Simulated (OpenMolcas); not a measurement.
# Rh³⁺ among point charges: CASSCF levels and susceptibility

How does a field of 6 point charges split the states of Rh³⁺, and what χT follows?

Program: OpenMolcas 26.06. Level of theory: state-averaged CASSCF, spin-orbit coupling by RASSI with atomic mean-field integrals. These are calculated values, not measurements, unless marked.

1 further run of the same task is left out (it didn't finish).

## 1. Starting point

| Quantity | Value |
| --- | --- |
| Species | Rh³⁺ (rhodium, Z = 45, 42 electrons) |
| Basis | ANO-RCC-VDZP [6s5p3d1f], 43 functions |
| Scalar Hamiltonian | DKH2, point nucleus |
| Inactive shells | 1s 2s 2p 3s 3p 3d 4s 4p |
| Active space | 6 electrons in 5 orbitals (4d) |
| Some configurations of this space | 4d6 |
| Orbitals | optimised for each spin and parity, averaged over all roots |

The outer shells:

4d6
```
4d [↑↓][↑ ][↑ ][↑ ][↑ ]
```

The ion sits among 6 point charges of -1.7 e arranged as a trigonal prism (D3h), 1.72 Å from the ion, with a polar angle of 53.5° against the regular 49.1°. The active orbitals were held to one l.

Each step is its own input file, run in one work folder so that later steps find the files of earlier ones. Labels, J, g values, rates, χT and fits are worked out afterwards by a script from the matrices that RASSI stores.

## 2. GATEWAY and SEWARD: basis and integrals

a.inp

```
&GATEWAY
Coord
1

Rh 0.0 0.0 0.0
Basis=ANO-RCC-VDZP
Group=NoSym
NoMove
AngMom=0.0 0.0 0.0
AMFI
XField
6 Angstrom 0
1.382973 0.000000 1.022637 -1.700000
-0.691486 1.197690 1.022637 -1.700000
-0.691486 -1.197690 1.022637 -1.700000
1.382973 0.000000 -1.022637 -1.700000
-0.691486 1.197690 -1.022637 -1.700000
-0.691486 -1.197690 -1.022637 -1.700000
&SEWARD
```

The run is started by

```sh
> OMP_NUM_THREADS=1 MOLCAS_MEM=1689 MOLCAS_PROJECT=a pymolcas a.inp > a.log
```

Standard output:

```text
Basis set label: RH.ANO-RCC...6S5P3D1F.

      Electronic valence basis set:
      ------------------
      Associated Effective Charge  45.000000 au
      Associated Actual Charge     45.000000 au
      Nuclear Model: Point charge

      Shell  nPrim  nBasis  Cartesian Spherical Contaminant
         s      21       6        X
         p      18       5        X
         d      13       3                 X
         f       6       1                 X
                  Relativistic Douglas-Kroll-Hess integrals:
                    - DKH order of Hamiltonian: 2
                    - DKH order of Properties : 0
                  Atomic mean-field integrals
```

## 3. Reference wave functions, quintets, 5 roots

a.inp

```
&RASSCF
FileOrb=start.orb
Symmetry=1
Spin=5
nActEl=6 0 0
Inactive=18
Ras2=5
CIRoot=5 5 1
SDav=5
CIMx=300
Iter=120 100
PrWF=0.3
OrbListing=Nothing
MaxOrb=0
SupSym
1
15 10 11 12 13 14 19 20 21 22 23 32 33 34 35 36
>>> COPY $Project.JobIph JOB001
```

start.orb holds the contracted functions of the basis, ordered by shell, or the orbitals of the step before.

Standard output, cut to the lines that bear on the results:

```text
[...]
      Number of active orbitals                  5
[...]
      Spin quantum number                      2.0
[...]
      Active orbitals                            5
[...]
      Number of CSFs                             5
      Number of root(s) required                 5
[...]
      Convergence after  8 iterations
[...]
      Natural orbitals and occupation numbers for root  1
      sym 1:   2.000000   1.000000   1.000000   1.000000   1.000000
      Natural orbitals and occupation numbers for root  2
      sym 1:   2.000000   1.000000   1.000000   1.000000   1.000000
      Natural orbitals and occupation numbers for root  3
      sym 1:   1.000000   1.000000   1.000000   2.000000   1.000000
::    RASSCF root number  1 Total energy:  -4788.00049405
::    RASSCF root number  2 Total energy:  -4787.98372928
::    RASSCF root number  3 Total energy:  -4787.98372923
::    RASSCF root number  4 Total energy:  -4787.94905989
::    RASSCF root number  5 Total energy:  -4787.94905978
```

## 4. CASSCF: triplets, 45 roots

a.inp

```
&RASSCF
FileOrb=start.orb
Symmetry=1
Spin=3
nActEl=6 0 0
Inactive=18
Ras2=5
CIRoot=45 45 1
SDav=45
CIMx=300
Iter=120 100
PrWF=0.3
OrbListing=Nothing
MaxOrb=0
SupSym
1
15 10 11 12 13 14 19 20 21 22 23 32 33 34 35 36
>>> COPY $Project.JobIph JOB002
```

The run is started by

```sh
> OMP_NUM_THREADS=1 MOLCAS_MEM=1689 MOLCAS_PROJECT=a pymolcas a.inp > a.log
```

Standard output, cut to the lines that bear on the results:

```text
[...]
      Number of active orbitals                  5
[...]
      Spin quantum number                      1.0
[...]
      Active orbitals                            5
[...]
      Number of CSFs                            45
      Number of root(s) required                45
[...]
      Convergence after  7 iterations
[...]
      Natural orbitals and occupation numbers for root  1
      sym 1:   1.426689   0.582942   1.980701   0.582960   1.426708
      Natural orbitals and occupation numbers for root  2
      sym 1:   1.426690   0.582943   1.980701   0.582960   1.426707
      Natural orbitals and occupation numbers for root  3
      sym 1:   1.466504   0.562674   1.961015   0.492034   1.517773
::    RASSCF root number  1 Total energy:  -4787.93330222
::    RASSCF root number  2 Total energy:  -4787.93330222
::    RASSCF root number  3 Total energy:  -4787.92885129
[...]
::    RASSCF root number 27 Total energy:  -4787.85012072
::    RASSCF root number 28 Total energy:  -4787.85012070
::    RASSCF root number 29 Total energy:  -4787.84100335
::    RASSCF root number 30 Total energy:  -4787.84100335
```

## 5. CASSCF: singlets, 50 roots

a.inp

```
&RASSCF
FileOrb=start.orb
Symmetry=1
Spin=1
nActEl=6 0 0
Inactive=18
Ras2=5
CIRoot=50 50 1
SDav=50
CIMx=300
Iter=120 100
PrWF=0.3
OrbListing=Nothing
MaxOrb=0
SupSym
1
15 10 11 12 13 14 19 20 21 22 23 32 33 34 35 36
>>> COPY $Project.JobIph JOB003
```

Standard output, cut to the lines that bear on the results:

```text
[...]
      Number of active orbitals                  5
[...]
      Spin quantum number                      0.0
[...]
      Active orbitals                            5
[...]
      Number of CSFs                            50
      Number of root(s) required                50
[...]
      Convergence after  7 iterations
[...]
      Natural orbitals and occupation numbers for root  1
      sym 1:   1.732463   0.280681   1.973710   1.732464   0.280682
      Natural orbitals and occupation numbers for root  2
      sym 1:   1.487244   0.533567   1.958353   1.487257   0.533579
      Natural orbitals and occupation numbers for root  3
      sym 1:   1.487255   0.533569   1.958353   1.487246   0.533578
::    RASSCF root number  1 Total energy:  -4787.90075766
::    RASSCF root number  2 Total energy:  -4787.88916835
::    RASSCF root number  3 Total energy:  -4787.88916835
[...]
::    RASSCF root number 27 Total energy:  -4787.78856422
::    RASSCF root number 28 Total energy:  -4787.78856422
::    RASSCF root number 29 Total energy:  -4787.77981988
::    RASSCF root number 30 Total energy:  -4787.77904453
```

## 6. RASSI: spin-orbit coupling between the states

a.inp

```
&RASSI
NrOfJobIphs=3 5 45 50
1 2 3 4 5
1 2 3 4 5 6 7 8 9 10 11 12 13 14 15 16 17 18 19 20 21 22 23 24 25 26 27
28 29 30 31 32 33 34 35 36 37 38 39 40 41 42 43 44 45
1 2 3 4 5 6 7 8 9 10 11 12 13 14 15 16 17 18 19 20 21 22 23 24 25 26 27
28 29 30 31 32 33 34 35 36 37 38 39 40 41 42 43 44 45 46 47 48 49 50
IphNames
JOB001
JOB002
JOB003
EJob
SpinOrbit
DIPRint=1.0
SOCoupling=1000.0
Subsets=2
Property=9
'ANGMOM' 1 'ANGMOM' 2 'ANGMOM' 3 'MLTPL  1' 1 'MLTPL  1' 2 'MLTPL  1' 3
'AMFI' 1 'AMFI' 2 'AMFI' 3
SOProperty=3
'ANGMOM' 1 'ANGMOM' 2 'ANGMOM' 3
```

The run is started by

```sh
> OMP_NUM_THREADS=1 MOLCAS_MEM=1689 MOLCAS_PROJECT=a pymolcas a.inp > a.log
```

Standard output:

```text
SPIN-FREE ENERGIES:
  (Shifted by EMIN (a.u.) =      -4788.0004940517)

 SF State       Relative EMIN(au)   Rel lowest level(eV)    D:o, cm**(-1)      L_eff

     1             0.0000000000        0.0000000000              0.0000         2.0
     2             0.0167647765        0.4561928078           3679.4431         2.0
     3             0.0167648228        0.4561940680           3679.4533         2.0
     4             0.0514341615        1.3995948352          11288.4936         2.0
     5             0.0514342759        1.3995979471          11288.5187         2.0
     6             0.0671918365        1.8283830147          14746.9035         4.5
     7             0.0671918365        1.8283830147          14746.9035         4.5
     8             0.0716427611        1.9494988439          15723.7686         3.3
     9             0.0716427772        1.9494992816          15723.7721         3.3
    10             0.0897879902        2.4432556805          19706.1860         4.9
    11             0.0897879902        2.4432556805          19706.1860         4.9
    12             0.0981393344        2.6705073348          21539.0942         4.5
    13             0.0981393458        2.6705076439          21539.0967         4.5
    51             0.0997363947        2.7139655596          21889.6085         5.1
    14             0.1013641346        2.7582586191          22246.8561         2.2
    15             0.1048266268        2.8524778297          23006.7853         4.2
    52             0.1113257053        3.0293267673          24433.1681         4.4
    53             0.1113257053        3.0293267673          24433.1681         4.4
    16             0.1126990833        3.0666982845          24734.5898         3.6
    17             0.1126991105        3.0666990257          24734.5957         3.6
    18             0.1127565359        3.0682616506          24747.1992         3.9
    54             0.1170300205        3.1845490900          25685.1206         5.6
    55             0.1170300467        3.1845498026          25685.1264         5.6
    19             0.1202864551        3.2731611892          26399.8254         4.1
    20             0.1202864551        3.2731611892          26399.8254         4.1
    21             0.1227926463        3.3413581279          26949.8708         3.9
    22             0.1227927111        3.3413598903          26949.8850         3.9
    56             0.1295329978        3.5247724345          28429.2069         6.0
    57             0.1295329978        3.5247724345          28429.2069         6.0
    24             0.1349554100        3.6723237880          29619.2889         5.0
    23             0.1349554100        3.6723237880          29619.2889         5.0
    25             0.1350875810        3.6759203447          29648.2971         3.3
    26             0.1350876194        3.6759213889          29648.3055         3.3
    27             0.1427901143        3.8855169515          31338.8077         4.0
    28             0.1427901535        3.8855180192          31338.8163         4.0
    58             0.1437882643        3.9126779981          31557.8763         5.5
    59             0.1437882713        3.9126781885          31557.8778         5.5
    60             0.1442236969        3.9245267232          31653.4427         5.1
    61             0.1442236969        3.9245267232          31653.4427         5.1
    62             0.1446596873        3.9363906259          31749.1315         4.4
Eigenvalues of complex Hamiltonian:
   -----------------------------------
  (Shifted by EMIN (a.u.) =      -4788.0004940517)

 SO State       Relative EMIN(au)   Rel lowest level(eV)    D:o, cm**(-1)     J-value

     1            -0.0024698686        0.0000000000              0.0000         3.3
     2            -0.0022222219        0.0067388088             54.3522         3.1
     3            -0.0022222170        0.0067389428             54.3532         3.1
     4            -0.0015687725        0.0245200727            197.7677         2.5
     5            -0.0015687724        0.0245200755            197.7677         2.5
     6             0.0086114859        0.3015390160           2432.0762         1.6
     7             0.0086114859        0.3015390160           2432.0762         1.6
     8             0.0117880950        0.3879789538           3129.2613         2.4
     9             0.0117880950        0.3879789538           3129.2613         2.4
    10             0.0149367472        0.4736581446           3820.3106         2.6
    11             0.0149367922        0.4736593685           3820.3204         2.6
    12             0.0178978223        0.5542331041           4470.1915         2.4
    13             0.0178978264        0.5542332155           4470.1924         2.4
    14             0.0206929407        0.6302921499           5083.6490         1.8
    15             0.0208034718        0.6332998538           5107.9078         1.8
    16             0.0465113915        1.3328479854          10750.1440         2.0
    17             0.0465113915        1.3328479854          10750.1440         2.0
    18             0.0485962612        1.3895801807          11207.7200         2.4
    19             0.0485962619        1.3895801996          11207.7202         2.4
    20             0.0505794589        1.4435457400          11642.9816         2.5
    21             0.0505795709        1.4435487874          11643.0062         2.5
    22             0.0521618090        1.4866036793          11990.2673         2.6
    23             0.0521753194        1.4869713161          11993.2325         2.2
    24             0.0532752003        1.5169006003          12234.6284         2.1
    25             0.0532752004        1.5169006039          12234.6285         2.1
    26             0.0625520921        1.7693376865          14270.6709         3.3
    27             0.0625520978        1.7693378407          14270.6721         3.3
    28             0.0639425320        1.8071734841          14575.8371         3.7
    29             0.0639425320        1.8071734841          14575.8371         3.7
    30             0.0640688538        1.8106108734          14603.5616         3.6
    31             0.0640688538        1.8106108734          14603.5616         3.6
    32             0.0687322029        1.9375070687          15627.0484         3.7
    33             0.0687322086        1.9375072225          15627.0496         3.7
    34             0.0706336068        1.9892469044          16044.3583         3.5
    35             0.0706336218        1.9892473128          16044.3616         3.5
    36             0.0739380242        2.0791646823          16769.5941         3.6
    37             0.0812466617        2.2780428398          18373.6546         3.4
    38             0.0876692481        2.4528103186          19783.2494         3.6
    39             0.0876692481        2.4528103186          19783.2494         3.6
    40             0.0879740457        2.4611042837          19850.1447         3.4
    41             0.0879740457        2.4611042837          19850.1447         3.4
Weights of the five most important spin-orbit-free states for each spin-orbit state.

 SO State  Total energy (au)           Spin-free states, spin, and weights
 -------------------------------------------------------------------------------------------------------
    1        -0.002470       1 2.0  0.9695   14 1.0  0.0107    4 2.0  0.0076    5 2.0  0.0076    8 1.0  0.0007
    2        -0.002222       1 2.0  0.9718    4 2.0  0.0111   14 1.0  0.0079    8 1.0  0.0032    5 2.0  0.0022
    3        -0.002222       1 2.0  0.9718    5 2.0  0.0111   14 1.0  0.0079    9 1.0  0.0032    4 2.0  0.0022
    4        -0.001569       1 2.0  0.9770    8 1.0  0.0051    9 1.0  0.0051    4 2.0  0.0035    5 2.0  0.0035
    5        -0.001569       1 2.0  0.9770    9 1.0  0.0051    8 1.0  0.0051    5 2.0  0.0035    4 2.0  0.0035
    6         0.008611       2 2.0  0.4895    3 2.0  0.4895    7 1.0  0.0074    6 1.0  0.0074   29 1.0  0.0020
    7         0.008611       2 2.0  0.4895    3 2.0  0.4895    6 1.0  0.0074    7 1.0  0.0074   30 1.0  0.0020
    8         0.011788       2 2.0  0.4857    3 2.0  0.4857    5 2.0  0.0057    4 2.0  0.0057    6 1.0  0.0042
    9         0.011788       2 2.0  0.4857    3 2.0  0.4857    5 2.0  0.0057    4 2.0  0.0057    7 1.0  0.0042
   10         0.014937       2 2.0  0.9661    4 2.0  0.0069    5 2.0  0.0069    1 2.0  0.0039   17 1.0  0.0029
   11         0.014937       3 2.0  0.9661    5 2.0  0.0069    4 2.0  0.0069    1 2.0  0.0039   16 1.0  0.0029
   12         0.017898       3 2.0  0.4817    2 2.0  0.4816    9 1.0  0.0133    5 2.0  0.0128    1 2.0  0.0027
```

These steps: 25 s of run time, 1 thread of Arm Neoverse V1, shared host.

States without spin-orbit coupling:

```tsv
state	degeneracy	E (cm-1)	free-ion L (%)
5A1	1	0	D (100)
5E	2	3679	D (100)
5E	2	11289	D (100)
triplet	2	14747	H (70)
3E	2	15724	P (33)
3E	2	19706	H (91)
3E	2	21539	H (74)
1A1	1	21890	I (67)
3A2	1	22247	P (52)
3A2	1	23007	H (65)
singlet	2	24433	G (76)
3E	2	24735	F (66)
3A1	1	24747	G (94)
1E	2	25685	I (81)
3E	2	26400	G (91)
3E	2	26950	G (37)
singlet	2	28429	I (100)
3E	2	29619	H (100)
3E	2	29648	G (51)
3E	2	31339	F (55)
1E	2	31558	I (76)
1E	2	31653	G (51)
1E	2	31749	G (81)
triplet	2	31863	F (46)
```

With spin-orbit coupling:

| E (cm-1) | Degeneracy | Label | 2S+1 | g |
| --- | --- | --- | --- | --- |
| 0.0 | 1 | A1 | 5 |  |
| 54.4 | 2 | E | 5 | 0.00 0.00 3.98 |
| 197.8 | 2 | E | 5 | 0.00 0.00 7.96 |
| 2432 | 2 | E | 5 | 0.00 0.00 11.97 |
| 3129 | 2 |  | 5 | 0.00 0.00 8.00 |
| 3820 | 2 | E | 5 | 0.00 0.00 4.05 |
| 4470 | 2 | E | 5 | 0.00 0.00 0.07 |
| 5084 | 1 | A1 | 5 |  |
| 5108 | 1 | A2 | 5 |  |
| 10750 | 2 |  | 5 | 0.00 0.00 9.92 |
| 11208 | 2 | E | 5 | 0.00 0.00 5.96 |
| 11643 | 2 | E | 5 | 0.00 0.00 1.99 |
| 11990 | 1 | A2 | 5 |  |
| 11993 | 1 | A1 | 5 |  |
| 12235 | 2 | E | 5 | 0.00 0.00 5.93 |
| 14271 | 2 | E | 3 | 0.00 0.00 5.96 |
| 14576 | 2 |  | 3 | 0.00 0.00 6.03 |
| 14604 | 2 | E | 3 | 0.00 0.00 9.99 |
| 15627 | 2 | E | 3 | 0.00 0.00 2.06 |
| 16044 | 2 | E | 3 | 0.00 0.00 2.08 |
| 16770 | 1 | A1 | 3 |  |
| 18374 | 1 | A2 | 3 |  |
| 19783 | 2 |  | 3 | 0.00 0.00 4.28 |
| 19850 | 2 | E | 3 | 0.00 0.00 11.98 |

The table of states holds 24 of 58 computed; the rest, higher up, is left out. Labels of spin-orbit levels are those of the rotation subgroup (D3 for D3h). Principal g values are given for doublets only; a zero marks a field direction without first-order Zeeman splitting.

Powder χT (cm³ K/mol): 0.18 at 2 K, 0.45 at 5 K, 0.91 at 10 K, 1.74 at 20 K, 2.85 at 50 K, 3.22 at 100 K, 3.33 at 150 K, 3.37 at 200 K, 3.39 at 250 K, 3.41 at 300 K.

## 7. Summary of results

| quantity | value |
| --- | --- |
| method | CASSCF |
| spin-free ground state | 5A1, 1-fold in its orbital part |
| first state of the same spin within the active space | 5E at 3680 cm⁻¹ |
| lowest level | 1-fold A1 |
| next level | 54.4 cm⁻¹ |
| χT at 300 K | 3.41 cm³ K/mol |
| effective moment at 300 K | 5.22 μB |

**Reading.** The spin-free ground state (5A1) comes to 100 % from free-ion D terms and keeps the highest spin of the shell. χT at 300 K is 3.41, against 3.01 cm³ K/mol for the spin alone, so orbital moment adds to it. An active space of the d shell alone favours high spin; real ions in strong fields can be low spin. The field of point charges can differ much from that of real complexes. With metal d orbitals alone active, the gaps between spin states are rough; where two lie within a few thousand cm-1, their order is open. Point charges carry no covalency, so the field is a model and not that of real ligands.
